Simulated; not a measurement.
# AlGaH (doublet): from Hartree-Fock to the top rungs at scale of all distances = 1.784, 6-31G, part 2 of 2

Gaussian basis; 6-31G, core rule «outside noble gas», up to 19 orbitals frozen. Earlier steps stand in the parts before.

**11. CASSCF and MRCISD+Q, 7 electrons in 9 orbitals**

Contents of in.yaml:

```yaml
crystal:
  periodic: [false, false, false]
  atoms:
    - {symbol: Al, position_ang: [0.000000, 0.000000, 0.623627]}
    - {symbol: Ga, position_ang: [0.000000, 0.000000, -4.140545]}
    - {symbol: H, position_ang: [0.000000, 0.000000, 3.516918]}
basis:
  gaussian: {orbitals: 6-31G}
magnetization: {spin_polarized: false, initial_magnetization: 1}
correlation: {method: fic_mrcisd_q, electrons: outside_noble_gas, active_space: {window: {electrons: 7, orbitals: 9}, shells: [{species: Al, l: s, shell: 3}, {species: Al, l: p, shell: 3}, {species: Ga, l: s, shell: 4}, {species: Ga, l: p, shell: 4}, {species: H, l: s, shell: 1}]}}
```

Command:

```console
$ dft run in.yaml --threads 1 --pin off --events-out ev --progress --plain --max-ram 2393MiB
```

What it wrote, cut to the lines that bear on the results:

```text
Functional definition: HF
  name "HF"
  cite "Fock, Z. Phys. 61, 126 (1930) doi:10.1007/BF01340294"
  parent pbe
[...]
709 factors; integrals over basis functions are off by at most 1.3e-7 eV
[...]
mean field -58919.21226351 eV, -2165.2411138077 hartree, gradient 8.0e-7 eV, S^2 0.750000; 14 other end points of the search recorded, 0 dependent functions left out
reference -58919.21226351 eV, -2165.2411138077 hartree; 23, 22 occupied and 21, 22 virtual orbitals, 709 factors
state -58921.59606923 eV, -2165.3287170519 hartree
contracted CI cycle   1: correlation 0.00000000 eV, 0.0000000000 hartree, residual 3.72e0 eV
contracted CI cycle   2: correlation -0.36200701 eV, -0.0133035123 hartree, residual 1.05e0 eV
contracted CI cycle   3: correlation -0.38717123 eV, -0.0142282804 hartree, residual 3.23e-1 eV
contracted CI cycle   4: correlation -0.38919753 eV, -0.0143027456 hartree, residual 8.56e-2 eV
contracted CI cycle   5: correlation -0.38935911 eV, -0.0143086834 hartree, residual 2.20e-2 eV
contracted CI cycle   6: correlation -0.38937049 eV, -0.0143091016 hartree, residual 6.24e-3 eV
contracted CI cycle   7: correlation -0.38937154 eV, -0.0143091401 hartree, residual 1.90e-3 eV
contracted CI cycle   8: correlation -0.38937164 eV, -0.0143091440 hartree, residual 6.86e-4 eV
state -58921.59606923 eV, -2165.3287170519 hartree; corrected -58921.99165147 eV, -2165.3432544311 hartree
Total energy: -58921.99165147 eV, -2165.3432544311 hartree
Checks for a lower state left out: starts, orbital_swaps
```

It took 9.5 s on 1 thread of Arm Neoverse V1, shared host; peak memory 0.33 GiB.

From the report: 2,652 determinants; active occupations 1.93, 1.91, 1.78, 1.00, 0.22, 0.04, 0.04, 0.04, 0.04.

**12. CASSCF and NEVPT4(SD), 7 electrons in 9 orbitals**

Contents of in.yaml:

```yaml
crystal:
  periodic: [false, false, false]
  atoms:
    - {symbol: Al, position_ang: [0.000000, 0.000000, 0.623627]}
    - {symbol: Ga, position_ang: [0.000000, 0.000000, -4.140545]}
    - {symbol: H, position_ang: [0.000000, 0.000000, 3.516918]}
basis:
  gaussian: {orbitals: 6-31G}
magnetization: {spin_polarized: false, initial_magnetization: 1}
correlation: {method: fic_nevpt4_sd, electrons: outside_noble_gas, active_space: {window: {electrons: 7, orbitals: 9}, shells: [{species: Al, l: s, shell: 3}, {species: Al, l: p, shell: 3}, {species: Ga, l: s, shell: 4}, {species: Ga, l: p, shell: 4}, {species: H, l: s, shell: 1}]}}
```

The command is unchanged.

What it wrote, cut to the lines that bear on the results:

```text
Functional definition: HF
  name "HF"
  cite "Fock, Z. Phys. 61, 126 (1930) doi:10.1007/BF01340294"
  parent pbe
[...]
709 factors; integrals over basis functions are off by at most 1.3e-7 eV
[...]
mean field -58919.21226351 eV, -2165.2411138077 hartree, gradient 8.0e-7 eV, S^2 0.750000; 14 other end points of the search recorded, 0 dependent functions left out
reference -58919.21226351 eV, -2165.2411138077 hartree; 23, 22 occupied and 21, 22 virtual orbitals, 709 factors
state -58921.59606923 eV, -2165.3287170519 hartree
state -58921.59606923 eV, -2165.3287170519 hartree; corrected -58921.96479744 eV, -2165.3422675636 hartree
Total energy: -58921.96479744 eV, -2165.3422675636 hartree
Checks for a lower state left out: starts, orbital_swaps
```

It took 9 s on 1 thread of Arm Neoverse V1, shared host; peak memory 0.33 GiB.

From the report: 2,652 determinants; active occupations 1.93, 1.91, 1.78, 1.00, 0.22, 0.04, 0.04, 0.04, 0.04.

**13. CASSCF and NEVPT2, 7 electrons in 9 orbitals**

Contents of in.yaml:

```yaml
crystal:
  periodic: [false, false, false]
  atoms:
    - {symbol: Al, position_ang: [0.000000, 0.000000, 0.623627]}
    - {symbol: Ga, position_ang: [0.000000, 0.000000, -4.140545]}
    - {symbol: H, position_ang: [0.000000, 0.000000, 3.516918]}
basis:
  gaussian: {orbitals: 6-31G}
magnetization: {spin_polarized: false, initial_magnetization: 1}
correlation: {method: sc_nevpt2, electrons: outside_noble_gas, active_space: {window: {electrons: 7, orbitals: 9}, shells: [{species: Al, l: s, shell: 3}, {species: Al, l: p, shell: 3}, {species: Ga, l: s, shell: 4}, {species: Ga, l: p, shell: 4}, {species: H, l: s, shell: 1}]}}
```

Same command.

What it wrote, cut to the lines that bear on the results:

```text
Functional definition: HF
  name "HF"
  cite "Fock, Z. Phys. 61, 126 (1930) doi:10.1007/BF01340294"
  parent pbe
[...]
709 factors; integrals over basis functions are off by at most 1.3e-7 eV
[...]
mean field -58919.21226351 eV, -2165.2411138077 hartree, gradient 8.0e-7 eV, S^2 0.750000; 14 other end points of the search recorded, 0 dependent functions left out
reference -58919.21226351 eV, -2165.2411138077 hartree; 23, 22 occupied and 21, 22 virtual orbitals, 709 factors
state -58921.59606923 eV, -2165.3287170519 hartree
state -58921.59606923 eV, -2165.3287170519 hartree; corrected -58921.85569233 eV, -2165.3382580248 hartree
Total energy: -58921.85569233 eV, -2165.3382580248 hartree
Checks for a lower state left out: starts, orbital_swaps
```

It took 8 s on 1 thread of Arm Neoverse V1, shared host.

From the report: 2,652 determinants; active occupations 1.93, 1.91, 1.78, 1.00, 0.22, 0.04, 0.04, 0.04, 0.04.

**14. Full CI**

Contents of in.yaml:

```yaml
crystal:
  periodic: [false, false, false]
  atoms:
    - {symbol: Al, position_ang: [0.000000, 0.000000, 0.623627]}
    - {symbol: Ga, position_ang: [0.000000, 0.000000, -4.140545]}
    - {symbol: H, position_ang: [0.000000, 0.000000, 3.516918]}
basis:
  gaussian: {orbitals: 6-31G}
magnetization: {spin_polarized: false, initial_magnetization: 1}
correlation: {method: fci, electrons: outside_noble_gas}
```

Same command.

What it wrote, cut to the lines that bear on the results:

```text
Functional definition: HF
  name "HF"
  cite "Fock, Z. Phys. 61, 126 (1930) doi:10.1007/BF01340294"
  parent pbe
[...]
709 factors; integrals over basis functions are off by at most 1.3e-7 eV
[...]
mean field -58919.21226351 eV, -2165.2411138077 hartree, gradient 1.3e-8 eV, S^2 0.750000; 14 other end points of the search recorded, 0 dependent functions left out
[...]
determinant -58919.21226351 eV, -2165.2411138077 hartree, with singles and doubles -58921.95875547 eV, -2165.3420455255 hartree
determinant -58919.19129920 eV, -2165.2403433834 hartree, with singles and doubles -58921.89959287 eV, -2165.3398713401 hartree
determinant -58917.39872494 eV, -2165.1744674945 hartree, with singles and doubles -58920.56678864 eV, -2165.2908916881 hartree
determinant -58919.21226351 eV, -2165.2411138077 hartree, with singles and doubles -58921.95648145 eV, -2165.3419619566 hartree
determinant -58919.19129920 eV, -2165.2403433834 hartree, with singles and doubles -58921.89878176 eV, -2165.3398415324 hartree
unrestricted determinant -58919.74273053 eV, -2165.2606081111 hartree, S^2 1.4575
19 core orbitals not correlated: weight in the atoms' cores, before any rotation towards them, 1.000 or more for the frozen orbitals, at most 0.000 for the correlated occupied ones
reference -58919.21226351 eV, -2165.2411138077 hartree; 4, 3 occupied and 21, 22 virtual orbitals, 709 factors
state -58921.99903268 eV, -2165.3435256857 hartree
Total energy: -58921.99903268 eV, -2165.3435256857 hartree
```

Run time: 3.8 min. Hardware: 1 thread of Arm Neoverse V1, shared host; peak memory 0.95 GiB.

From the report: 7,273,250 determinants, symmetry B1.

**15. How many determinants matter**

Natural occupations of the FCI state about the gap (report; correlated orbitals 1 to 10): 1.920, 1.907, 1.771, 0.994, 0.223, 0.044, 0.041, 0.038, 0.035, 0.007. The count of effectively unpaired electrons, Σ n²(2 − n)², is 1.40; a single determinant of this spin has 1.

**16. All levels against the top one**

The yardstick is full CI for this spin, exact in this basis with these frozen cores. Rows without a time come out of other runs: HF, MP2 and CCSD of CCSD(T), CCSDT of CCSDT(Q), CASSCF and MRCISD of the multireference runs.

Differences are taken before rounding.

```tsv
method	energy from the lowest RHF (kcal/mol)	from FCI (kcal/mol)	time
RHF	0.00	+64.26	
UHF	-12.62	+51.64	
RMP2	-36.99	+27.27	
UMP2	-37.56	+26.70	
CISD	-57.10	+7.16	3.8 s
RCCSD	-63.28	+0.98	
UCCSD	-63.16	+1.11	
RCCSD(T)	-63.95	+0.31	16 s
UCCSD(T)	-63.84	+0.42	34 s
BCCD(T)	-63.90	+0.36	19 s
RCCSDT	-64.21	+0.06	
UCCSDT	-64.23	+0.04	
RCCSDT(Q)	-64.24	+0.02	25 s
UCCSDT(Q)	-64.26	+0.01	51 s
CASSCF pair	-25.39	+38.87	
NEVPT2 pair	-48.83	+15.44	7.5 s
CASSCF valence	-54.97	+9.29	
NEVPT2 valence	-60.96	+3.31	8 s
NEVPT4(SD) valence	-63.47	+0.79	9 s
MRCISD valence	-63.95	+0.31	
MRCISD+Q valence	-64.09	+0.17	9.5 s
FCI	-64.26	0	3.8 min
```

Among the levels timed on like hardware and quicker than the yardstick, those that no quicker one beats, quickest first: CISD (3.8 s, +7.16 kcal/mol); NEVPT2 valence (8 s, +3.31 kcal/mol); NEVPT4(SD) valence (9 s, +0.79 kcal/mol); MRCISD+Q valence (9.5 s, +0.17 kcal/mol); RCCSDT(Q) (25 s, +0.02 kcal/mol); UCCSDT(Q) (51 s, +0.01 kcal/mol).

Not comparable, so not listed: CASSCF and MRCISD+Q, 3 electrons in 3 orbitals (they don't share determinant, frozen orbitals or solution with the rows shown, or repeat one).

**17. What came out**

What follows sums up all 2 parts.

```
                         quantity                                                                                                                           value
         FCI below the RHF energy                                                                                                                      -2.7868 eV
                    RMP2 from FCI                                                                                                                 +27.27 kcal/mol
                    UMP2 from FCI                                                                                                                 +26.70 kcal/mol
                   RCCSD from FCI                                                                                                                  +0.98 kcal/mol
                RCCSD(T) from FCI                                                                                                                  +0.31 kcal/mol
                UCCSD(T) from FCI                                                                                                                  +0.42 kcal/mol
               RCCSDT(Q) from FCI                                                                                                                  +0.02 kcal/mol
               UCCSDT(Q) from FCI                                                                                                                  +0.01 kcal/mol
             NEVPT2 pair from FCI                                                                                                                 +15.44 kcal/mol
          NEVPT2 valence from FCI                                                                                                                  +3.31 kcal/mol
      NEVPT4(SD) valence from FCI                                                                                                                  +0.79 kcal/mol
levels within 1 kcal/mol (43 meV)  RCCSD, RCCSD(T), UCCSD(T), BCCD(T), RCCSDT, UCCSDT, RCCSDT(Q), UCCSDT(Q), NEVPT4(SD) valence, MRCISD valence, MRCISD+Q valence
                    T1 diagnostic                                                                                                                           0.043
   effectively unpaired electrons                                                                                                                            1.40
```

In words: RCCSD(T) lands +0.31 kcal/mol from the yardstick (0.5 % of the correlation energy). The occupations show some static correlation. Of the multireference levels listed MRCISD+Q valence comes nearest in total energy (+0.17 kcal/mol), which doesn't show that its space is the better one. These misses are within one basis, not against nature; the frozen cores of restricted and unrestricted runs differ, which can shift their rows.

For cost: UCCSDT(Q) gets within 0.01 kcal/mol in 51 s, where FCI took 3.8 min; the quickest level in the cost chart, CISD, takes 3.8 s and misses by 7.16 kcal/mol.
